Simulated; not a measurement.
# NaAsH (sextet): correlated methods under varied settings, part 2 of 2

Gaussian basis; the settings change from run to run. Earlier steps stand in the parts before.

### 7 CCSD(T) on ROHF/def2-SVPD

in.yaml

```yaml
crystal:
  periodic: [false, false, false]
  atoms:
    - {symbol: As, position_ang: [0.000000, 0.000000, 0.777033]}
    - {symbol: Na, position_ang: [0.000000, 0.000000, -3.091467]}
    - {symbol: H, position_ang: [0.000000, 0.000000, 2.314433]}
basis:
  gaussian: {orbitals: def2-SVPD, fitting: {mean_field: def2-universal-jkfit}}
magnetization: {spin_polarized: false, initial_magnetization: 5}
correlation: {method: ccsd_t, electrons: outside_noble_gas}
output: {forces: true}
```

Started as:

```console
dft run in.yaml --threads 1 --pin off --events-out ev --progress --plain --max-ram 2393MiB
```

The program printed:

```text
Functional definition: HF
  name "HF"
  cite "Fock, Z. Phys. 61, 126 (1930) doi:10.1007/BF01340294"
  parent pbe
  exchange = exact_x
  correlation = 0
396 factors; integrals over basis functions are off by at most 4.0e-1 eV
mean field evaluation 1: about -65195.9884 eV, gradient 1.3e1 eV
mean field evaluation 2: about -65199.2449 eV, gradient 1.1e1 eV
mean field evaluation 4: about -65200.0345 eV, gradient 2.0e0 eV
mean field evaluation 8: about -65200.1204 eV, gradient 3.2e-1 eV
mean field evaluation 16: about -65199.9327 eV, gradient 2.0e0 eV
mean field evaluation 32: about -65200.1231 eV, gradient 1.8e-1 eV
mean field evaluation 64: about -65200.1232 eV, gradient 3.4e-1 eV
mean field evaluation 96: about -65196.9848 eV, gradient 8.6e-2 eV
mean field evaluation 128: about -65196.4741 eV, gradient 4.0e-2 eV
mean field evaluation 160: about -65196.7399 eV, gradient 2.7e0 eV
mean field evaluation 192: about -65196.5929 eV, gradient 3.4e0 eV
mean field evaluation 224: about -65193.5573 eV, gradient 1.7e-3 eV
mean field evaluation 256: about -65195.8229 eV, gradient 5.7e0 eV
mean field evaluation 288: about -65196.3999 eV, gradient 1.7e0 eV
mean field evaluation 320: about -65195.6954 eV, gradient 2.2e-1 eV
mean field evaluation 352: about -65200.1250 eV, gradient 5.1e-2 eV
mean field evaluation 384: about -65196.8189 eV, gradient 5.6e0 eV
mean field evaluation 416: about -65197.0536 eV, gradient 4.4e0 eV
mean field -65200.12508295 eV, -2396.0604025662 hartree, gradient 2.1e-6 eV, S^2 8.750000; 7 other end points of the search recorded, 0 dependent functions left out
mean field evaluation 448: about -65200.2176 eV, gradient 1.9e-1 eV
determinant -65200.12508295 eV, -2396.0604025662 hartree, with singles and doubles -65202.43467400 eV, -2396.1452784719 hartree
determinant -65198.77405559 eV, -2396.0107532267 hartree, with singles and doubles -65201.14382606 eV, -2396.0978406852 hartree
determinant -65196.98485545 eV, -2395.9450013341 hartree, with singles and doubles -65199.36017311 eV, -2396.0322926481 hartree
19 core orbitals not correlated: weight in the atoms' cores, before any rotation towards them, 1.000 or more for the frozen orbitals, at most 0.000 for the correlated occupied ones
reference -65200.12508295 eV, -2396.0604025662 hartree; 6, 1 occupied and 39, 44 virtual orbitals, 396 factors
second order -1.81444233 eV of doubles, -0.04728811 eV of singles
cycle   1  -2.30701562 eV  change   -1.1e-1 eV  update   1.7e-2
cycle   2  -2.31444908 eV  change   -7.4e-3 eV  update   7.2e-3
cycle   3  -2.31758270 eV  change   -3.1e-3 eV  update   3.6e-3
cycle   4  -2.31840330 eV  change   -8.2e-4 eV  update   1.8e-3
cycle   5  -2.31842569 eV  change   -2.2e-5 eV  update   7.7e-4
cycle   6  -2.31847725 eV  change   -5.2e-5 eV  update   3.1e-4
cycle   7  -2.31847434 eV  change    2.9e-6 eV  update   1.2e-4
cycle   8  -2.31845708 eV  change    1.7e-5 eV  update   4.0e-5
cycle   9  -2.31845631 eV  change    7.7e-7 eV  update   1.5e-5
cycle  10  -2.31845820 eV  change   -1.9e-6 eV  update   5.7e-6
cycle  11  -2.31845818 eV  change    2.3e-8 eV  update   1.9e-6
cycle  12  -2.31845788 eV  change    3.0e-7 eV  update   6.3e-7
perturbative correction -0.05392488 eV, -0.0019817027 hartree
the calculation of the forces begins
Total energy: -65202.49746570 eV, -2396.1475860244 hartree
Atom 0 at     0.000000     0.000000     0.777033 Å, force    -0.000000    -0.000000    -6.495948 eV/Å
Atom 1 at     0.000000     0.000000    -3.091467 Å, force     0.000000     0.000000    -0.146042 eV/Å
Atom 2 at     0.000000     0.000000     2.314433 Å, force     0.000000     0.000000     6.641990 eV/Å
Dipole moment:    -0.000000    -0.000000     0.750250 e Å
```

Run time: 10 s. Hardware: 1 thread of Arm Neoverse V1, shared host.

From the report: correlation -2.3724 eV; T1 0.021; largest double amplitude 0.04.

### 8 CISD/cc-pVDZ

in.yaml

```yaml
crystal:
  periodic: [false, false, false]
  atoms:
    - {symbol: As, position_ang: [0.000000, 0.000000, 0.777033]}
    - {symbol: Na, position_ang: [0.000000, 0.000000, -3.091467]}
    - {symbol: H, position_ang: [0.000000, 0.000000, 2.314433]}
basis:
  gaussian: {orbitals: cc-pVDZ}
magnetization: {spin_polarized: false, initial_magnetization: 5}
correlation: {active_space: {ras: {orbitals: [1, 5, 25], electrons: 7, max_holes: 2, max_particles: 2}, fixed_orbitals: true}}
accuracy: high
```

The command is unchanged.

The program printed:

```text
Functional definition: HF
  name "HF"
  cite "Fock, Z. Phys. 61, 126 (1930) doi:10.1007/BF01340294"
  parent pbe
  exchange = exact_x
  correlation = 0
946 factors; integrals over basis functions are off by at most 4.5e-9 eV
mean field evaluation 1: about -65204.3948 eV, gradient 1.3e1 eV
mean field evaluation 2: about -65204.4094 eV, gradient 1.3e1 eV
mean field evaluation 4: about -65206.2559 eV, gradient 4.6e0 eV
mean field evaluation 8: about -65207.6939 eV, gradient 9.0e0 eV
mean field evaluation 16: about -65208.5051 eV, gradient 8.8e-9 eV
mean field evaluation 32: about -65207.2204 eV, gradient 7.8e-1 eV
mean field evaluation 64: about -65207.6823 eV, gradient 9.0e0 eV
mean field -65208.50508469 eV, -2396.3683619502 hartree, gradient 5.7e-8 eV, S^2 8.750000; 5 other end points of the search recorded, 0 dependent functions left out
reference -65208.50508469 eV, -2396.3683619502 hartree; 25, 20 occupied and 25, 30 virtual orbitals, 946 factors
state -65210.66220964 eV, -2396.4476348297 hartree
Total energy: -65210.66220964 eV, -2396.4476348297 hartree
```

Run time: 3.9 s. Hardware: 1 thread of Arm Neoverse V1, shared host.

From the report: 8,449 determinants.

### 9 NEVPT2(7,9)/def2-SVP

in.yaml

```yaml
crystal:
  periodic: [false, false, false]
  atoms:
    - {symbol: As, position_ang: [0.000000, 0.000000, 0.777033]}
    - {symbol: Na, position_ang: [0.000000, 0.000000, -3.091467]}
    - {symbol: H, position_ang: [0.000000, 0.000000, 2.314433]}
basis:
  gaussian: {orbitals: def2-SVP}
magnetization: {spin_polarized: false, initial_magnetization: 5}
correlation: {method: sc_nevpt2, electrons: outside_noble_gas, active_space: {window: {electrons: 7, orbitals: 9}}}
scf: {lower_state_search: light}
```

Same command.

The program printed:

```text
Functional definition: HF
  name "HF"
  cite "Fock, Z. Phys. 61, 126 (1930) doi:10.1007/BF01340294"
  parent pbe
  exchange = exact_x
  correlation = 0
504 factors; integrals over basis functions are off by at most 1.2e-3 eV
mean field evaluation 1: about -65198.0714 eV, gradient 1.1e1 eV
mean field evaluation 2: about -65198.1648 eV, gradient 1.1e1 eV
mean field evaluation 4: about -65199.9911 eV, gradient 1.7e0 eV
mean field evaluation 8: about -65200.0753 eV, gradient 2.7e-1 eV
mean field evaluation 16: about -65195.6921 eV, gradient 1.1e1 eV
mean field evaluation 32: about -65200.0775 eV, gradient 8.2e-6 eV
mean field -65200.07745264 eV, -2396.0586521848 hartree, gradient 8.2e-6 eV, S^2 8.750000; 1 other end points of the search recorded, 0 dependent functions left out
reference -65200.07745264 eV, -2396.0586521848 hartree; 25, 20 occupied and 27, 32 virtual orbitals, 504 factors
state -65200.93394626 eV, -2396.0901277447 hartree
state -65200.93394626 eV, -2396.0901277447 hartree; corrected -65201.96450842 eV, -2396.1280002055 hartree
Total energy: -65201.96450842 eV, -2396.1280002055 hartree
```

It took 3.9 s on 1 thread of Arm Neoverse V1, shared host.

From the report: 188 determinants; active occupations 1.97, 1.01, 1.00, 1.00, 1.00, 0.99, 0.01, 0.01, 0.01.

### 10 CCSD/STO-3G

in.yaml

```yaml
crystal:
  periodic: [false, false, false]
  atoms:
    - {symbol: As, position_ang: [0.000000, 0.000000, 0.777033]}
    - {symbol: Na, position_ang: [0.000000, 0.000000, -3.091467]}
    - {symbol: H, position_ang: [0.000000, 0.000000, 2.314433]}
basis:
  gaussian: {orbitals: STO-3G}
magnetization: {spin_polarized: true, initial_magnetization: 5}
hamiltonian: {xc: {name: r2SCAN}, pseudopotentials: {relativity: none}}
correlation: {method: ccsd, electrons: all}
output: {forces: true}
```

The command is unchanged.

The program printed:

```text
Functional definition: r2SCAN
  name "r2SCAN"
  cite "Furness, Kaplan, Ning, Perdew & Sun, J. Phys. Chem. Lett. 11, 8208 (2020) doi:10.1021/acs.jpclett.0c02405"
  cite "Furness, Kaplan, Ning, Perdew & Sun, J. Phys. Chem. Lett. 11, 9248 (2020) doi:10.1021/acs.jpclett.0c03077"
  parent r2scan
  parameter k0 = 0.174
  parameter k1 = 0.065
  parameter a1 = 4.9479
  exchange = r2scan_x(k0 = k0, k1 = k1, a1 = a1)
  correlation = r2scan_c
268 factors; integrals over basis functions are off by at most 4.6e-5 eV
mean field evaluation 1: about -64514.7702 eV, gradient 4.0e0 eV
mean field evaluation 2: about -64514.7610 eV, gradient 4.0e0 eV
mean field evaluation 4: about -64514.8904 eV, gradient 3.3e-1 eV
mean field evaluation 8: about -64514.8908 eV, gradient 2.4e-3 eV
mean field -64514.89077799 eV, -2370.8785063277 hartree, gradient 2.9e-7 eV, S^2 8.750794; 0 other end points of the search recorded, 0 dependent functions left out
reference -64468.54726870 eV, -2369.1754137739 hartree; 25, 20 occupied and 3, 8 virtual orbitals, 268 factors
second order -1.15812180 eV of doubles, -0.15809771 eV of singles
cycle   1  -1.25792217 eV  change    5.2e-2 eV  update   3.1e-2
cycle   2  -1.30204583 eV  change   -4.4e-2 eV  update   6.3e-3
cycle   3  -1.30548815 eV  change   -3.4e-3 eV  update   2.4e-3
cycle   4  -1.30579485 eV  change   -3.1e-4 eV  update   5.2e-4
cycle   5  -1.30576549 eV  change    2.9e-5 eV  update   8.0e-5
cycle   6  -1.30576405 eV  change    1.4e-6 eV  update   2.2e-5
cycle   7  -1.30576544 eV  change   -1.4e-6 eV  update   6.2e-6
cycle   8  -1.30576512 eV  change    3.3e-7 eV  update   1.1e-6
the calculation of the forces begins
mean field evaluation 16: about -64468.5473 eV, gradient 7.4e0 eV
Total energy: -64469.85303382 eV, -2369.2233997569 hartree
Atom 0 at     0.000000     0.000000     0.777033 Å, force    -0.000000    -0.000000   -13.992132 eV/Å
Atom 1 at     0.000000     0.000000    -3.091467 Å, force     0.000000    -0.000000    -0.019107 eV/Å
Atom 2 at     0.000000     0.000000     2.314433 Å, force     0.000000     0.000000    14.011239 eV/Å
Dipole moment:     0.000000     0.000000    -0.295014 e Å
```

It took 6 s on 1 thread of Arm Neoverse V1, shared host.

From the report: ⟨S²⟩ of the determinant 8.751 (pure sextet: 8.75); correlation -1.3058 eV; T1 0.007; largest double amplitude 0.03. The orbitals are Kohn-Sham ones, so correlation energy and T1 don't compare with those on Hartree-Fock orbitals.

### 11 The runs in one table

Where basis and cores are those of an earlier FCI/cc-pVDZ run (-65210.7286 eV), and the state is the same kind, the miss against it is given. † marks a result that the program doubts.

| level | correlated | functions | energy (eV) | from FCI (meV) | time |
| --- | --- | --- | --- | --- | --- |
| BCCD(T) on UHF/STO-3G | valence | 28 | -64469.9060 |  | 0.57 s |
| CASCI(5,6)/cc-pVDZ (mean of several states) † |  | 50 | -65204.0753 |  | 2.5 s |
| CASSCF(7,7)/cc-pVDZ |  | 50 | -65208.8218 | 1906.8 | 4.7 s |
| CASSCF(5,7)/cc-pVDZ |  | 50 | -65208.6121 | 2116.5 | 5 s |
| BCCD(T) on ROHF/cc-pVDZ | outside noble gas | 50 | -65210.7168 | 11.9 | 2.2 s |
| CCSD(T) on ROHF/def2-SVPD | outside noble gas | 64 | -65202.4975 |  | 10 s |
| CISD/cc-pVDZ | outside noble gas | 50 | -65210.6622 | 66.4 | 3.9 s |
| NEVPT2(7,9)/def2-SVP | outside noble gas | 52 | -65201.9645 |  | 3.9 s |
| CCSD/STO-3G (on r2SCAN orbitals) | all | 28 | -64469.8530 |  | 6 s |

### 12 Outcome

What follows sums up all 2 parts.

```
quantity                            value
    runs                                9
quickest    BCCD(T) on UHF/STO-3G, 0.57 s
 slowest  CCSD(T) on ROHF/def2-SVPD, 10 s
```

**Reading.** Total energies in different bases, with other cores or another treatment of relativity can't be set against each other. CCSD(T) on ROHF/def2-SVPD took 18 times as long as BCCD(T) on UHF/STO-3G; the jobs differ in more than the method. Among the correlated runs with a miss given, it spans +12 to +66 meV. Hartree-Fock, CASSCF and CASCI lack dynamic correlation by design.
